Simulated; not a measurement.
# CH3F3GeSe: one molecule under many settings

Aim: run CH3F3GeSe under a spread of inputs, and see what each costs and gives.

Program: an electronic-structure code, Gaussian basis. Level of theory: the settings change from run to run. These are calculated values, not measurements.

## 1. The relaxed structure

An earlier PBE0-D4 in a triple-zeta def2 set relaxation fixed the geometry.

9 atoms, charge 0, spin multiplicity 1.

Atoms are counted from 1 here; the program's logs count them from 0.

Bond lengths: C1–Se2 1.963 Å, C1–H7 1.087 Å, C1–H8 1.087 Å, C1–H9 1.089 Å, Se2–Ge3 2.293 Å, Ge3–F4 1.715 Å, Ge3–F5 1.709 Å, Ge3–F6 1.715 Å. Angles: Se2–C1–H7 110.3°, Se2–C1–H8 110.3°, Se2–C1–H9 104.9°, H7–C1–H8 111.5°, H7–C1–H9 109.9°, H8–C1–H9 109.8°, C1–Se2–Ge3 94.9°, Se2–Ge3–F4 113.8°, Se2–Ge3–F5 111.8°, Se2–Ge3–F6 113.8°, F4–Ge3–F5 106.6°, F4–Ge3–F6 103.4°, F5–Ge3–F6 106.7°.

## 2. PBE0-DH/def2-mTZVP

Set apart from the defaults: charge -1, multiplicity 2, coordinates scaled by 0.96, relativity set to scalar, high accuracy.

The input, in.yaml:

```yaml
crystal:
  periodic: [false, false, false]
  atoms:
    - {symbol: C, position_ang: [-0.179265, -1.241380, 0.947002]}
    - {symbol: Se, position_ang: [1.322575, -0.628749, -0.012696]}
    - {symbol: Ge, position_ang: [0.288861, 1.104515, -0.891088]}
    - {symbol: F, position_ang: [-1.024736, 0.704393, -1.798856]}
    - {symbol: F, position_ang: [1.282053, 1.978652, -1.861645]}
    - {symbol: F, position_ang: [-0.321335, 2.149326, 0.225042]}
    - {symbol: H, position_ang: [-0.480350, -0.524822, 1.643156]}
    - {symbol: H, position_ang: [-0.952842, -1.485553, 0.290740]}
    - {symbol: H, position_ang: [0.149998, -2.100734, 1.442021]}
basis:
  gaussian: {orbitals: def2-mTZVP}
total_charge: -1
magnetization: {spin_polarized: true, initial_magnetization: 1}
hamiltonian: {xc: {name: PBE0-DH}, pseudopotentials: {relativity: scalar}}
accuracy: high
```

The run is started by

```console
dft run in.yaml --threads 4 --pin off --events-out ev --progress --plain --max-ram 11315MiB
```

Output:

```text
Functional definition: PBE0-DH
  name "PBE0-DH"
  cite "Brémond & Adamo, J. Chem. Phys. 135, 024106 (2011) doi:10.1063/1.3604569"
  cite "Perdew, Burke & Ernzerhof, Phys. Rev. Lett. 77, 3865 (1996) doi:10.1103/PhysRevLett.77.3865"
  parameter a = 1/2
  parameter c = 1/8
  exchange = (1 - a)*pbe_x + a*exact_x
  correlation = (1 - c)*pbe_c + c*(mp2_os + mp2_ss)
3030 factors; integrals over basis functions are off by at most 2.2e-8 eV
mean field evaluation 1: about -132142.5489 eV, gradient 3.3e1 eV
mean field evaluation 2: about -132142.6070 eV, gradient 3.3e1 eV
mean field evaluation 4: about -132147.2295 eV, gradient 2.8e0 eV
mean field evaluation 8: about -132147.3170 eV, gradient 4.4e-1 eV
mean field evaluation 16: about -132147.3461 eV, gradient 1.7e-2 eV
mean field evaluation 32: about -132147.3461 eV, gradient 2.1e-6 eV
mean field -132147.34612961 eV, -4856.3253975748 hartree, gradient 9.2e-8 eV, S^2 0.754901; 2 other end points of the search recorded, 0 dependent functions left out
22 core orbitals not correlated: weight in the atoms' cores, before any rotation towards them, 1.000 or more for the frozen orbitals, at most 0.000 for the correlated occupied ones
reference -132147.34613140 eV, -4856.3253976405 hartree; 30, 29 occupied and 105, 106 virtual orbitals, 3030 factors
second order -39.23503503 eV of doubles, -0.00000000 eV of singles
Total energy: -132152.25051078 eV, -4856.5056302584 hartree
Relativity: scalar
```

It took 27 s on 4 threads of Arm Neoverse V1, shared host; peak memory 1.3 GiB.

⟨S²⟩ 0.755.

## 3. wB97X/ANO-RCC-VTZP

Set apart from the defaults: charge +1, multiplicity 2, atoms shaken by 0.15 Å, a grid of angular degree 23, relativity set to none.

The input, in.yaml:

```yaml
crystal:
  periodic: [false, false, false]
  atoms:
    - {symbol: C, position_ang: [-0.277818, -1.294284, 0.988578]}
    - {symbol: Se, position_ang: [1.463701, -0.862107, -0.229850]}
    - {symbol: Ge, position_ang: [0.229056, 1.002014, -1.072838]}
    - {symbol: F, position_ang: [-1.313990, 0.893204, -1.687574]}
    - {symbol: F, position_ang: [1.357255, 1.871338, -2.039271]}
    - {symbol: F, position_ang: [-0.171922, 2.486365, 0.317052]}
    - {symbol: H, position_ang: [-0.648972, -0.770665, 1.894411]}
    - {symbol: H, position_ang: [-1.113988, -1.460859, 0.227421]}
    - {symbol: H, position_ang: [0.171313, -2.164746, 1.579335]}
basis:
  gaussian: {orbitals: ANO-RCC-VTZP, final_grid: {core_spheres: 8, valence_spheres: 7, degree: 23}}
total_charge: 1
magnetization: {spin_polarized: true, initial_magnetization: 1}
hamiltonian: {xc: {name: wB97X}, pseudopotentials: {relativity: none}}
```

Launched as before.

Output, cut to the lines that bear on the results:

```text
Functional definition: wB97X
  name "wB97X"
  cite "Chai & Head-Gordon, J. Chem. Phys. 128, 084106 (2008) doi:10.1063/1.2834918"
  cite "Becke, J. Chem. Phys. 107, 8554 (1997) doi:10.1063/1.475007"
[...]
  # The coefficients of nought are those of the uniform gas.
[...]
      + exact_x_lr(omega)
[...]
      + integral(e_c_pw_opposite_spin*poly(b97_u_opposite, 1, cos1, cos2, cos3, cos4))
1954 factors; their error is unknown
411 factors; integrals over basis functions are off by at most 1.5e-5 eV
[...]
mean field -130240.57617888 eV, -4786.2528943405 hartree, gradient 7.2e-5 eV, S^2 0.754856; 0 other end points of the search recorded, 0 dependent functions left out
reference -130240.57611445 eV, -4786.2528919727 hartree; 51, 50 occupied and 197, 198 virtual orbitals, 1954 factors
WARN: the results are in doubt because the basis set is contracted for relativity, which is off
Total energy: -130240.57611445 eV, -4786.2528919727 hartree
In doubt: the basis set is contracted for relativity, which is off
```

It took 30 s on 4 threads of Arm Neoverse V1, shared host; peak memory 1.9 GiB.

⟨S²⟩ 0.755. The log holds a warning on this run.

## 4. PBEsol/def2-SVP

Set apart from the defaults: D4 dispersion, the search for lower states set to light.

The input, in.yaml:

```yaml
crystal:
  periodic: [false, false, false]
  atoms:
    - {symbol: C, position_ang: [-0.186734, -1.293105, 0.986461]}
    - {symbol: Se, position_ang: [1.377683, -0.654947, -0.013225]}
    - {symbol: Ge, position_ang: [0.300897, 1.150537, -0.928216]}
    - {symbol: F, position_ang: [-1.067433, 0.733742, -1.873808]}
    - {symbol: F, position_ang: [1.335472, 2.061096, -1.939213]}
    - {symbol: F, position_ang: [-0.334724, 2.238881, 0.234419]}
    - {symbol: H, position_ang: [-0.500364, -0.546690, 1.711621]}
    - {symbol: H, position_ang: [-0.992544, -1.547451, 0.302855]}
    - {symbol: H, position_ang: [0.156248, -2.188265, 1.502105]}
basis:
  gaussian: {orbitals: def2-SVP}
hamiltonian: {xc: {name: PBEsol}, dispersion: d4}
scf: {lower_state_search: light}
output: {forces: true}
```

Launched as before.

Output, cut to the lines that bear on the results:

```text
Functional definition: PBEsol
  name "PBEsol"
  cite "Perdew et al., Phys. Rev. Lett. 100, 136406 (2008) doi:10.1103/PhysRevLett.100.136406"
  cite "Perdew, Burke & Ernzerhof, Phys. Rev. Lett. 77, 3865 (1996) doi:10.1103/PhysRevLett.77.3865"
  parent pbesol
[...]
1473 factors; their error is unknown
[...]
mean field -130945.49020475 eV, -4812.1580069833 hartree, gradient 4.8e-5 eV, S^2 0.000000; 0 other end points of the search recorded, 0 dependent functions left out
[...]
reference -130945.49023914 eV, -4812.1580082472 hartree; 51, 51 occupied and 84, 84 virtual orbitals, 1473 factors
Total energy: -130945.56857267 eV, -4812.1608869512 hartree
Atom 0 at    -0.186734    -1.293105     0.986461 Å, force     0.438308     0.242910    -0.325682 eV/Å
Atom 1 at     1.377683    -0.654947    -0.013225 Å, force     0.168897    -0.072018    -0.007877 eV/Å
Atom 2 at     0.300897     1.150537    -0.928216 Å, force     0.188050    -0.367027     0.195346 eV/Å
Atom 3 at    -1.067433     0.733742    -1.873808 Å, force    -0.393693    -0.123391    -0.255329 eV/Å
Atom 4 at     1.335472     2.061096    -1.939213 Å, force     0.313032     0.253876    -0.288237 eV/Å
Atom 5 at    -0.334724     2.238881     0.234419 Å, force    -0.187473     0.298265     0.332270 eV/Å
Atom 6 at    -0.500364    -0.546690     1.711621 Å, force    -0.210714     0.472102     0.458888 eV/Å
Atom 7 at    -0.992544    -1.547451     0.302855 Å, force    -0.520479    -0.156713    -0.428379 eV/Å
Atom 8 at     0.156248    -2.188265     1.502105 Å, force     0.204072    -0.548005     0.319001 eV/Å
Dipole moment:     0.013869    -0.585176     0.413424 e Å
```

It took 1.7 s on 4 threads of Arm Neoverse V1, shared host.

Largest force 0.692 eV/Å, dipole 3.44 D.

## 5. PBE0/ANO-RCC-VTZP

This run has the search for lower states set to full.

in.yaml: that of step 4 with these lines changed.

```diff
@@ -13,5 +13,5 @@
 basis:
-  gaussian: {orbitals: def2-SVP}
-hamiltonian: {xc: {name: PBEsol}, dispersion: d4}
-scf: {lower_state_search: light}
+  gaussian: {orbitals: ANO-RCC-VTZP}
+hamiltonian: {xc: {name: PBE0}}
+scf: {lower_state_search: full}
 output: {forces: true}
```

Same command.

Output, cut to the lines that bear on the results:

```text
Functional definition: PBE0
  name "PBE0"
  cite "Adamo & Barone, J. Chem. Phys. 110, 6158 (1999) doi:10.1063/1.478522"
  cite "Perdew, Burke & Ernzerhof, Phys. Rev. Lett. 77, 3865 (1996) doi:10.1103/PhysRevLett.77.3865"
  parent pbe
[...]
2031 factors; their error is unknown
[...]
mean field -132461.39315873 eV, -4867.8664130262 hartree, gradient 2.2e-5 eV, S^2 0.000000; 0 other end points of the search recorded, 0 dependent functions left out
[...]
reference -132461.39321304 eV, -4867.8664150222 hartree; 51, 51 occupied and 197, 197 virtual orbitals, 2031 factors
Total energy: -132461.39321304 eV, -4867.8664150222 hartree
Relativity: scalar
Atom 0 at    -0.186734    -1.293105     0.986461 Å, force    -0.067889     0.000476     0.023072 eV/Å
Atom 1 at     1.377683    -0.654947    -0.013225 Å, force    -0.002924     0.015837    -0.010826 eV/Å
Atom 2 at     0.300897     1.150537    -0.928216 Å, force     0.023064    -0.069123     0.039449 eV/Å
Atom 3 at    -1.067433     0.733742    -1.873808 Å, force     0.007473     0.028307     0.002541 eV/Å
Atom 4 at     1.335472     2.061096    -1.939213 Å, force    -0.022762     0.002893     0.008100 eV/Å
Atom 5 at    -0.334724     2.238881     0.234419 Å, force    -0.001937     0.007177    -0.029922 eV/Å
Atom 6 at    -0.500364    -0.546690     1.711621 Å, force     0.017929    -0.021138    -0.024885 eV/Å
Atom 7 at    -0.992544    -1.547451     0.302855 Å, force     0.031948     0.008810     0.015367 eV/Å
Atom 8 at     0.156248    -2.188265     1.502105 Å, force     0.015100     0.026761    -0.022897 eV/Å
Dipole moment:     0.062938    -0.695920     0.475495 e Å
```

It took 19 s on 4 threads of Arm Neoverse V1, shared host; peak memory 1.3 GiB.

Largest force 0.083 eV/Å, dipole 4.06 D.

## 6. LC-wPBE/x2c-TZVPPall

Set apart from the defaults: multiplicity 3, high accuracy, the search for lower states set to off.

in.yaml: that of step 5 with these lines changed.

```diff
@@ -13,5 +13,7 @@
 basis:
-  gaussian: {orbitals: ANO-RCC-VTZP}
-hamiltonian: {xc: {name: PBE0}}
-scf: {lower_state_search: full}
+  gaussian: {orbitals: x2c-TZVPPall}
+magnetization: {spin_polarized: true, initial_magnetization: 2}
+hamiltonian: {xc: {name: LC-wPBE}}
+accuracy: high
+scf: {lower_state_search: off}
 output: {forces: true}
```

Launched as before.

Output, cut to the lines that bear on the results:

```text
Functional definition: LC-wPBE
  name "LC-wPBE"
  cite "Vydrov & Scuseria, J. Chem. Phys. 125, 234109 (2006) doi:10.1063/1.2409292"
  cite "Heyd & Scuseria, J. Chem. Phys. 120, 7274 (2004) doi:10.1063/1.1668634"
  cite "Ernzerhof & Perdew, J. Chem. Phys. 109, 3313 (1998) doi:10.1063/1.476928"
  cite "Perdew, Burke & Ernzerhof, Phys. Rev. Lett. 77, 3865 (1996) doi:10.1103/PhysRevLett.77.3865"
  parent pbe
[...]
4358 factors; integrals over basis functions are off by at most 3.1e-8 eV
779 factors; integrals over basis functions are off by at most 2.1e-9 eV
[...]
mean field -132460.63661908 eV, -4867.8386107071 hartree, gradient 8.1e-8 eV, S^2 2.011691; 0 other end points of the search recorded, 0 dependent functions left out
[...]
reference -132460.63661908 eV, -4867.8386107071 hartree; 52, 50 occupied and 210, 212 virtual orbitals, 4358 factors
[...]
Atom 0 at    -0.186734    -1.293105     0.986461 Å, force     0.584034     0.120022    -0.294736 eV/Å
Atom 1 at     1.377683    -0.654947    -0.013225 Å, force     2.848231    -4.859678     2.480877 eV/Å
Atom 2 at     0.300897     1.150537    -0.928216 Å, force    -2.330777     2.364984    -0.880097 eV/Å
Atom 3 at    -1.067433     0.733742    -1.873808 Å, force    -1.291295    -0.221698    -1.241298 eV/Å
Atom 4 at     1.335472     2.061096    -1.939213 Å, force     0.765255     0.613992    -0.703554 eV/Å
Atom 5 at    -0.334724     2.238881     0.234419 Å, force    -0.502948     1.398755     1.025300 eV/Å
Atom 6 at    -0.500364    -0.546690     1.711621 Å, force    -0.049245     0.237576    -0.148240 eV/Å
Atom 7 at    -0.992544    -1.547451     0.302855 Å, force    -0.052429     0.236829    -0.153258 eV/Å
Atom 8 at     0.156248    -2.188265     1.502105 Å, force     0.029173     0.109220    -0.084995 eV/Å
Dipole moment:     0.273494    -1.046508     0.652693 e Å
Checks for a lower state left out: stability, starts, cluster_reference, orbital_swaps, neighbouring_geometries, increment
```

Run time: 33 s. Hardware: 4 threads of Arm Neoverse V1, shared host; peak memory 1.7 GiB.

Largest force 6.155 eV/Å, dipole 6.07 D, ⟨S²⟩ 2.012.

(Continued in part 2 of 2.)
